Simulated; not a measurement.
# SiGe2 (triplet): one geometry, many settings at a displaced geometry (v2)

What do other methods and options give for SiGe2 (triplet) at this geometry, and how long do they take?

Method: the settings change from run to run; program: unnamed code, Gaussian basis.

30 further runs of the same task are left out: 14 that didn't finish, 16 set aside as unsound or not needed. Runs told in other sessions of the task aren't counted.

### 1 The geometry

The geometry is a PBE0/def2-TZVP stationary point (not a proven minimum) with its atoms shifted at random (size 0.100 Å). No spin-orbit coupling is included. The filled d shell of Ge may be among the frozen orbitals whatever the setting's name suggests.

3 atoms, charge 0, spin multiplicity 3.

Atoms are counted from 1 here; the program's logs count them from 0.

Bond lengths: Ge1–Ge2 2.447 Å, Ge1–Si3 2.372 Å, Ge2–Si3 2.377 Å. Angles: Ge2–Ge1–Si3 59.1°, Ge1–Ge2–Si3 58.9°, Ge1–Si3–Ge2 62.0°.

### 2 NEVPT2(2,3)/cc-pVDZ

File in.yaml:

```yaml
crystal:
  periodic: [false, false, false]
  atoms:
    - {symbol: Ge, position_ang: [0.083379, 0.325474, 1.221192]}
    - {symbol: Ge, position_ang: [-0.081495, 0.333847, -1.220420]}
    - {symbol: Si, position_ang: [-0.004874, -1.705260, -0.001997]}
basis:
  gaussian: {orbitals: cc-pVDZ}
magnetization: {spin_polarized: false, initial_magnetization: 2}
hamiltonian: {pseudopotentials: {relativity: scalar}}
correlation: {method: sc_nevpt2, electrons: outside_noble_gas, active_space: {window: {electrons: 2, orbitals: 3}}}
```

Run with:

```console
$ dft run in.yaml --threads 1 --pin off --events-out ev --progress --plain --max-ram 2393MiB
```

Standard output:

```text
Functional definition: HF
  name "HF"
  cite "Fock, Z. Phys. 61, 126 (1930) doi:10.1007/BF01340294"
  parent pbe
  exchange = exact_x
  correlation = 0
844 factors; integrals over basis functions are off by at most 7.5e-4 eV
mean field evaluation 1: about -121751.8788 eV, gradient 5.6e0 eV
mean field evaluation 2: about -121751.9614 eV, gradient 5.7e0 eV
mean field evaluation 4: about -121752.3473 eV, gradient 1.1e0 eV
mean field evaluation 8: about -121752.3589 eV, gradient 1.2e-2 eV
mean field evaluation 16: about -121751.4729 eV, gradient 4.9e0 eV
mean field evaluation 32: about -121751.6097 eV, gradient 9.7e-1 eV
mean field evaluation 64: about -121751.9866 eV, gradient 1.0e0 eV
mean field evaluation 96: about -121752.3586 eV, gradient 8.0e-2 eV
mean field evaluation 128: about -121752.3538 eV, gradient 5.1e-1 eV
mean field evaluation 160: about -121751.6626 eV, gradient 8.4e-6 eV
mean field -121752.35885567 eV, -4474.3166612330 hartree, gradient 2.1e-6 eV, S^2 2.000000; 13 other end points of the search recorded, 0 dependent functions left out
reference -121752.35885567 eV, -4474.3166612330 hartree; 40, 38 occupied and 32, 34 virtual orbitals, 844 factors
state -121752.35885567 eV, -4474.3166612330 hartree
state -121752.35885567 eV, -4474.3166612330 hartree; corrected -121758.77171403 eV, -4474.5523294308 hartree
WARN: 1 active orbitals are nearly empty or full. The corrections depend on them more than the energy does, and are more stable in an active space without them
Total energy: -121758.77171403 eV, -4474.5523294308 hartree
Relativity: scalar
```

Wall time 22 s (1 thread of Arm Neoverse V2, shared host).

From the report: 5 determinants; active occupations 1.00, 1.00, 0.00. The report marks this result as in doubt.

### 3 CASSCF(2,3)/cc-pVDZ

Changes to in.yaml since step 2:

```diff
@@ -9,3 +9,2 @@
 magnetization: {spin_polarized: false, initial_magnetization: 2}
-hamiltonian: {pseudopotentials: {relativity: scalar}}
-correlation: {method: sc_nevpt2, electrons: outside_noble_gas, active_space: {window: {electrons: 2, orbitals: 3}}}
+correlation: {active_space: {window: {electrons: 2, orbitals: 3}, states: [{multiplicity: 3, weights: [1, 0.5, 0.5]}]}}
```

Launched as before.

Standard output, shortened:

```text
Functional definition: HF
  name "HF"
  cite "Fock, Z. Phys. 61, 126 (1930) doi:10.1007/BF01340294"
  parent pbe
[...]
1457 factors; integrals over basis functions are off by at most 1.5e-7 eV
[...]
mean field -120806.01125042 eV, -4439.5390281975 hartree, gradient 4.3e-6 eV, S^2 2.000000; 13 other end points of the search recorded, 0 dependent functions left out
reference -120806.01125042 eV, -4439.5390281975 hartree; 40, 38 occupied and 32, 34 virtual orbitals, 1457 factors
state -120805.92319965 eV, -4439.5357923915 hartree
state -120803.29139250 eV, -4439.4390752626 hartree
state -120802.98898329 eV, -4439.4279619291 hartree
Total energy: -120804.53169378 eV, -4439.4846554937 hartree
```

Wall time 34 s (1 thread of Arm Neoverse V2, shared host); peak memory 0.4 GiB.

From the report: 9 determinants; active occupations (of the averaged states) 0.75, 0.75, 0.50.

### 4 MP2 on ROHF/cc-pVDZ

Changes to in.yaml since step 3:

```diff
@@ -9,2 +9,2 @@
 magnetization: {spin_polarized: false, initial_magnetization: 2}
-correlation: {active_space: {window: {electrons: 2, orbitals: 3}, states: [{multiplicity: 3, weights: [1, 0.5, 0.5]}]}}
+correlation: {method: mp2, electrons: outside_noble_gas}
```

Same command.

Standard output, shortened:

```text
Functional definition: HF
  name "HF"
  cite "Fock, Z. Phys. 61, 126 (1930) doi:10.1007/BF01340294"
  parent pbe
[...]
843 factors; integrals over basis functions are off by at most 7.4e-4 eV
[...]
mean field -120806.01111667 eV, -4439.5390232823 hartree, gradient 1.7e-6 eV, S^2 2.000000; 13 other end points of the search recorded, 0 dependent functions left out
[...]
33 core orbitals not correlated: weight in the atoms' cores, before any rotation towards them, 0.999 or more for the frozen orbitals, at most 0.000 for the correlated occupied ones
reference -120806.01111667 eV, -4439.5390232823 hartree; 7, 5 occupied and 32, 34 virtual orbitals, 843 factors
second order -6.34252425 eV of doubles, -0.07306392 eV of singles
Total energy: -120812.42670484 eV, -4439.7747917987 hartree
```

Wall time 25 s (1 thread of Arm Neoverse V2, shared host).

### 5 HF (UHF)/def2-SVP

File in.yaml:

```yaml
crystal:
  periodic: [false, false, false]
  atoms:
    - {symbol: Ge, position_ang: [0.083379, 0.325474, 1.221192]}
    - {symbol: Ge, position_ang: [-0.081495, 0.333847, -1.220420]}
    - {symbol: Si, position_ang: [-0.004874, -1.705260, -0.001997]}
basis:
  gaussian: {orbitals: def2-SVP, fitting: {mean_field: def2-universal-jkfit}}
magnetization: {spin_polarized: true, initial_magnetization: 2}
hamiltonian: {xc: hf}
output: {forces: true, orbitals: {seedname: orbitals}}
```

The command is unchanged.

Standard output, shortened:

```text
Functional definition: HF
  name "HF"
  cite "Fock, Z. Phys. 61, 126 (1930) doi:10.1007/BF01340294"
  parent pbe
[...]
660 factors; integrals over basis functions are off by at most 9.1e-3 eV
[...]
mean field -120790.85978527 eV, -4438.9822221234 hartree, gradient 1.4e-5 eV, S^2 2.017893; 5 other end points of the search recorded, 0 dependent functions left out
[...]
reference -120790.85978527 eV, -4438.9822221234 hartree; 40, 38 occupied and 42, 44 virtual orbitals, 660 factors
Total energy: -120790.85978527 eV, -4438.9822221234 hartree
Atom 0 at     0.083379     0.325474     1.221192 Å, force     0.013476    -0.046575     0.201448 eV/Å
Atom 1 at    -0.081495     0.333847    -1.220420 Å, force    -0.014012    -0.037888    -0.205920 eV/Å
Atom 2 at    -0.004874    -1.705260    -0.001997 Å, force     0.000537     0.084463     0.004472 eV/Å
Dipole moment:     0.000230     0.040335     0.001743 e Å
```

It took 19 s on 1 thread of Arm Neoverse V2, shared host.

From the report: ⟨S²⟩ of the determinant 2.018 (pure triplet: 2.00).

### 6 CISDT/STO-3G

File in.yaml:

```yaml
crystal:
  periodic: [false, false, false]
  atoms:
    - {symbol: Ge, position_ang: [0.083379, 0.325474, 1.221192]}
    - {symbol: Ge, position_ang: [-0.081495, 0.333847, -1.220420]}
    - {symbol: Si, position_ang: [-0.004874, -1.705260, -0.001997]}
basis:
  gaussian: {orbitals: STO-3G}
magnetization: {spin_polarized: false, initial_magnetization: 2}
correlation: {active_space: {ras: {orbitals: [5, 2, 5], electrons: 12, max_holes: 3, max_particles: 3}, fixed_orbitals: true}}
scf: {lower_state_search: light}
```

Launched as before.

Standard output, shortened:

```text
Functional definition: HF
  name "HF"
  cite "Fock, Z. Phys. 61, 126 (1930) doi:10.1007/BF01340294"
  parent pbe
[...]
444 factors; integrals over basis functions are off by at most 2.1e-5 eV
[...]
mean field -119429.16661293 eV, -4388.9409210284 hartree, gradient 1.7e-6 eV, S^2 2.000000; 17 other end points of the search recorded, 0 dependent functions left out
reference -119429.16661293 eV, -4388.9409210284 hartree; 40, 38 occupied and 5, 7 virtual orbitals, 444 factors
state -119432.79603773 eV, -4389.0742999298 hartree
Total energy: -119432.79603773 eV, -4389.0742999298 hartree
```

It took 11 s on 1 thread of Arm Neoverse V2, shared host.

From the report: 24,746 determinants.

### 7 CCSD on ROHF/cc-pVDZ

File in.yaml:

```yaml
crystal:
  periodic: [false, false, false]
  atoms:
    - {symbol: Ge, position_ang: [0.083379, 0.325474, 1.221192]}
    - {symbol: Ge, position_ang: [-0.081495, 0.333847, -1.220420]}
    - {symbol: Si, position_ang: [-0.004874, -1.705260, -0.001997]}
basis:
  gaussian: {orbitals: cc-pVDZ, fitting: {mean_field: def2-universal-jkfit}}
magnetization: {spin_polarized: false, initial_magnetization: 2}
correlation: {method: ccsd, electrons: outside_noble_gas}
```

The command is unchanged.

Standard output, shortened:

```text
Functional definition: HF
  name "HF"
  cite "Fock, Z. Phys. 61, 126 (1930) doi:10.1007/BF01340294"
  parent pbe
[...]
660 factors; integrals over basis functions are off by at most 1.5e-2 eV
[...]
mean field -120806.00751154 eV, -4439.5388907961 hartree, gradient 6.3e-6 eV, S^2 2.000000; 25 other end points of the search recorded, 0 dependent functions left out
[...]
determinant -120806.00751154 eV, -4439.5388907961 hartree, with singles and doubles -120813.11198103 eV, -4439.7999752343 hartree
determinant -120805.29850124 eV, -4439.5128351482 hartree, with singles and doubles -120812.04472064 eV, -4439.7607541386 hartree
determinant -120805.18603528 eV, -4439.5087021004 hartree, with singles and doubles -120812.27605008 eV, -4439.7692553384 hartree
determinant -120805.11384290 eV, -4439.5060490794 hartree, with singles and doubles -120811.88763983 eV, -4439.7549815250 hartree
[...]
determinant -120803.13886646 eV, -4439.4334700339 hartree, with singles and doubles -120810.51034201 eV, -4439.7043667637 hartree
determinant -120802.99362182 eV, -4439.4281323918 hartree, with singles and doubles -120809.93059365 eV, -4439.6830614045 hartree
determinant -120802.68808201 eV, -4439.4169040109 hartree, with singles and doubles -120809.69107050 eV, -4439.6742590911 hartree
determinant -120802.55284015 eV, -4439.4119339644 hartree, with singles and doubles -120809.52285787 eV, -4439.6680773909 hartree
33 core orbitals not correlated: weight in the atoms' cores, before any rotation towards them, 0.999 or more for the frozen orbitals, at most 0.000 for the correlated occupied ones
reference -120806.00751154 eV, -4439.5388907961 hartree; 7, 5 occupied and 32, 34 virtual orbitals, 660 factors
second order -6.34302312 eV of doubles, -0.07306150 eV of singles
cycle   1  -7.10381573 eV  change    6.5e-4 eV  update   9.9e-4
[...]
cycle   8  -7.10400963 eV  change    1.1e-5 eV  update   1.0e-5
Total energy: -120813.11152117 eV, -4439.7999583348 hartree
```

Wall time 65 s (1 thread of Arm Neoverse V2, shared host).

From the report: correlation -7.1040 eV; T1 0.029; largest double amplitude 0.08.

### 8 MRCISD+Q(relaxed)(10,6)/STO-3G

Changes to in.yaml since step 7:

```diff
@@ -7,4 +7,4 @@
 basis:
-  gaussian: {orbitals: cc-pVDZ, fitting: {mean_field: def2-universal-jkfit}}
+  gaussian: {orbitals: STO-3G}
 magnetization: {spin_polarized: false, initial_magnetization: 2}
-correlation: {method: ccsd, electrons: outside_noble_gas}
+correlation: {method: fic_mrcisd_q_relaxed, electrons: valence, active_space: {window: {electrons: 10, orbitals: 6}}}
```

Same command.

Standard output, shortened:

```text
Functional definition: HF
  name "HF"
  cite "Fock, Z. Phys. 61, 126 (1930) doi:10.1007/BF01340294"
  parent pbe
[...]
444 factors; integrals over basis functions are off by at most 2.1e-5 eV
[...]
mean field -119429.16661293 eV, -4388.9409210284 hartree, gradient 1.7e-6 eV, S^2 2.000000; 17 other end points of the search recorded, 0 dependent functions left out
reference -119429.16661293 eV, -4388.9409210284 hartree; 40, 38 occupied and 5, 7 virtual orbitals, 444 factors
state -119429.22706916 eV, -4388.9431427540 hartree
contracted CI cycle   1: correlation 0.00000000 eV, 0.0000000000 hartree, residual 1.02e1 eV
contracted CI cycle   2: correlation -3.25504330 eV, -0.1196206349 hartree, residual 2.84e0 eV
contracted CI cycle   3: correlation -3.57264513 eV, -0.1312922869 hartree, residual 1.01e0 eV
contracted CI cycle   4: correlation -3.61156644 eV, -0.1327226185 hartree, residual 3.40e-1 eV
contracted CI cycle   5: correlation -3.61628359 eV, -0.1328959709 hartree, residual 1.51e-1 eV
contracted CI cycle   6: correlation -3.61717777 eV, -0.1329288312 hartree, residual 5.57e-2 eV
contracted CI cycle   7: correlation -3.61728024 eV, -0.1329325969 hartree, residual 2.61e-2 eV
contracted CI cycle   8: correlation -3.61730625 eV, -0.1329335530 hartree, residual 1.16e-2 eV
contracted CI cycle   9: correlation -3.61731084 eV, -0.1329337216 hartree, residual 6.22e-3 eV
contracted CI cycle  10: correlation -3.61731232 eV, -0.1329337757 hartree, residual 3.07e-3 eV
contracted CI cycle  11: correlation -3.61731276 eV, -0.1329337919 hartree, residual 1.72e-3 eV
state -119429.22706916 eV, -4388.9431427540 hartree; corrected -119433.35669701 eV, -4389.0949037784 hartree
WARN: 2 active orbitals are nearly empty or full. The corrections depend on them more than the energy does, and are more stable in an active space without them
Total energy: -119433.35669701 eV, -4389.0949037784 hartree
```

Wall time 14 s (1 thread of Arm Neoverse V2, shared host).

From the report: 26 determinants; active occupations 2.00, 2.00, 2.00, 2.00, 1.00, 1.00. The report marks this result as in doubt.

### 9 CCSD on UHF/cc-pVDZ

File in.yaml:

```yaml
crystal:
  periodic: [false, false, false]
  atoms:
    - {symbol: Ge, position_ang: [0.083379, 0.325474, 1.221192]}
    - {symbol: Ge, position_ang: [-0.081495, 0.333847, -1.220420]}
    - {symbol: Si, position_ang: [-0.004874, -1.705260, -0.001997]}
basis:
  gaussian: {orbitals: cc-pVDZ}
magnetization: {spin_polarized: true, initial_magnetization: 2}
correlation: {method: ccsd, electrons: outside_noble_gas, diis_vectors: 1}
```

The command is unchanged.

Standard output, shortened:

```text
Functional definition: HF
  name "HF"
  cite "Fock, Z. Phys. 61, 126 (1930) doi:10.1007/BF01340294"
  parent pbe
[...]
843 factors; integrals over basis functions are off by at most 7.4e-4 eV
[...]
mean field -120806.13665031 eV, -4439.5436365583 hartree, gradient 7.8e-6 eV, S^2 2.017123; 35 other end points of the search recorded, 0 dependent functions left out
determinant -120806.13665031 eV, -4439.5436365583 hartree, with singles and doubles -120813.12337993 eV, -4439.8003941362 hartree
determinant -120805.46776767 eV, -4439.5190555749 hartree, with singles and doubles -120812.29929666 eV, -4439.7701096347 hartree
determinant -120805.45024853 eV, -4439.5184117585 hartree, with singles and doubles -120812.05779530 eV, -4439.7612346232 hartree
determinant -120805.26087449 eV, -4439.5114523906 hartree, with singles and doubles -120811.89921155 eV, -4439.7554067780 hartree
[...]
determinant -120803.34537396 eV, -4439.4410590446 hartree, with singles and doubles -120810.52772008 eV, -4439.7050053962 hartree
determinant -120802.86616538 eV, -4439.4234484539 hartree, with singles and doubles -120809.70034603 eV, -4439.6745999607 hartree
determinant -120802.76554263 eV, -4439.4197506361 hartree, with singles and doubles -120809.99945436 eV, -4439.6855919889 hartree
determinant -120802.68076146 eV, -4439.4166349856 hartree, with singles and doubles -120809.86062797 eV, -4439.6804902132 hartree
33 core orbitals not correlated: weight in the atoms' cores, before any rotation towards them, 0.999 or more for the frozen orbitals, at most 0.000 for the correlated occupied ones
reference -120806.13665031 eV, -4439.5436365583 hartree; 7, 5 occupied and 32, 34 virtual orbitals, 843 factors
second order -6.24727331 eV of doubles, -0.00000000 eV of singles
cycle   1  -6.98630311 eV  change    4.3e-4 eV  update   2.4e-3
[...]
cycle  15  -6.98717485 eV  change   -2.8e-6 eV  update   1.5e-5
Total energy: -120813.12382516 eV, -4439.8004104981 hartree
```

It took 86 s on 1 thread of Arm Neoverse V2, shared host.

From the report: ⟨S²⟩ of the determinant 2.017 (pure triplet: 2.00); correlation -6.9872 eV; T1 0.028; largest double amplitude 0.09.

### 10 CASCI(8,5)/STO-3G

File in.yaml:

```yaml
crystal:
  periodic: [false, false, false]
  atoms:
    - {symbol: Ge, position_ang: [0.083379, 0.325474, 1.221192]}
    - {symbol: Ge, position_ang: [-0.081495, 0.333847, -1.220420]}
    - {symbol: Si, position_ang: [-0.004874, -1.705260, -0.001997]}
basis:
  gaussian: {orbitals: STO-3G, point_charges: [{charge: 1.00, position_ang: [2.604, -0.677, 0.403]}]}
magnetization: {spin_polarized: false, initial_magnetization: 2}
correlation: {active_space: {window: {electrons: 8, orbitals: 5}, fixed_orbitals: true}}
output: {forces: true}
```

The command is unchanged.

Standard output, shortened:

```text
Functional definition: HF
  name "HF"
  cite "Fock, Z. Phys. 61, 126 (1930) doi:10.1007/BF01340294"
  parent pbe
[...]
444 factors; integrals over basis functions are off by at most 2.1e-5 eV
[...]
mean field -119429.10628357 eV, -4388.9387039653 hartree, gradient 2.9e-6 eV, S^2 2.000000; 25 other end points of the search recorded, 0 dependent functions left out
reference -119429.10628357 eV, -4388.9387039653 hartree; 40, 38 occupied and 5, 7 virtual orbitals, 444 factors
state -119429.10801218 eV, -4388.9387674908 hartree
[...]
Total energy: -119429.10801218 eV, -4388.9387674908 hartree
Atom 0 at     0.083379     0.325474     1.221192 Å, force     0.116611    -1.990778    -3.807950 eV/Å
Atom 1 at    -0.081495     0.333847    -1.220420 Å, force     0.076974    -1.195045     3.226386 eV/Å
Atom 2 at    -0.004874    -1.705260    -0.001997 Å, force    -0.106867     3.036821     0.352729 eV/Å
Dipole moment:    -0.364035    -0.125769    -0.030241 e Å
```

Run time: 8.5 s. Hardware: 1 thread of Arm Neoverse V2, shared host.

From the report: 25 determinants; active occupations 2.00, 2.00, 2.00, 1.00, 1.00.

### 11 The runs in one table

 † marks a result that the program doubts.

```
                                       level         correlated  functions   energy (eV)   time
      NEVPT2(2,3)/cc-pVDZ (relativity set) †  outside noble gas         72  -121758.7717   22 s
CASSCF(2,3)/cc-pVDZ (mean of several states)                            72  -120804.5317   34 s
                         MP2 on ROHF/cc-pVDZ  outside noble gas         72  -120812.4267   25 s
                           HF (UHF)/def2-SVP                            82  -120790.8598   19 s
                                CISDT/STO-3G  outside noble gas         45  -119432.7960   11 s
                        CCSD on ROHF/cc-pVDZ  outside noble gas         72  -120813.1115   65 s
            MRCISD+Q(relaxed)(10,6)/STO-3G †            valence         45  -119433.3567   14 s
                         CCSD on UHF/cc-pVDZ  outside noble gas         72  -120813.1238   86 s
   CASCI(8,5)/STO-3G (beside a point charge)                            45  -119429.1080  8.5 s
```

### 12 Outcome

| quantity | value |
| --- | --- |
| runs | 9 |
| quickest | CASCI(8,5)/STO-3G (beside a point charge), 8.5 s |
| slowest | CCSD on UHF/cc-pVDZ, 86 s |

CCSD on UHF/cc-pVDZ took 10 times as long as CASCI(8,5)/STO-3G (beside a point charge); the jobs differ in more than the method.
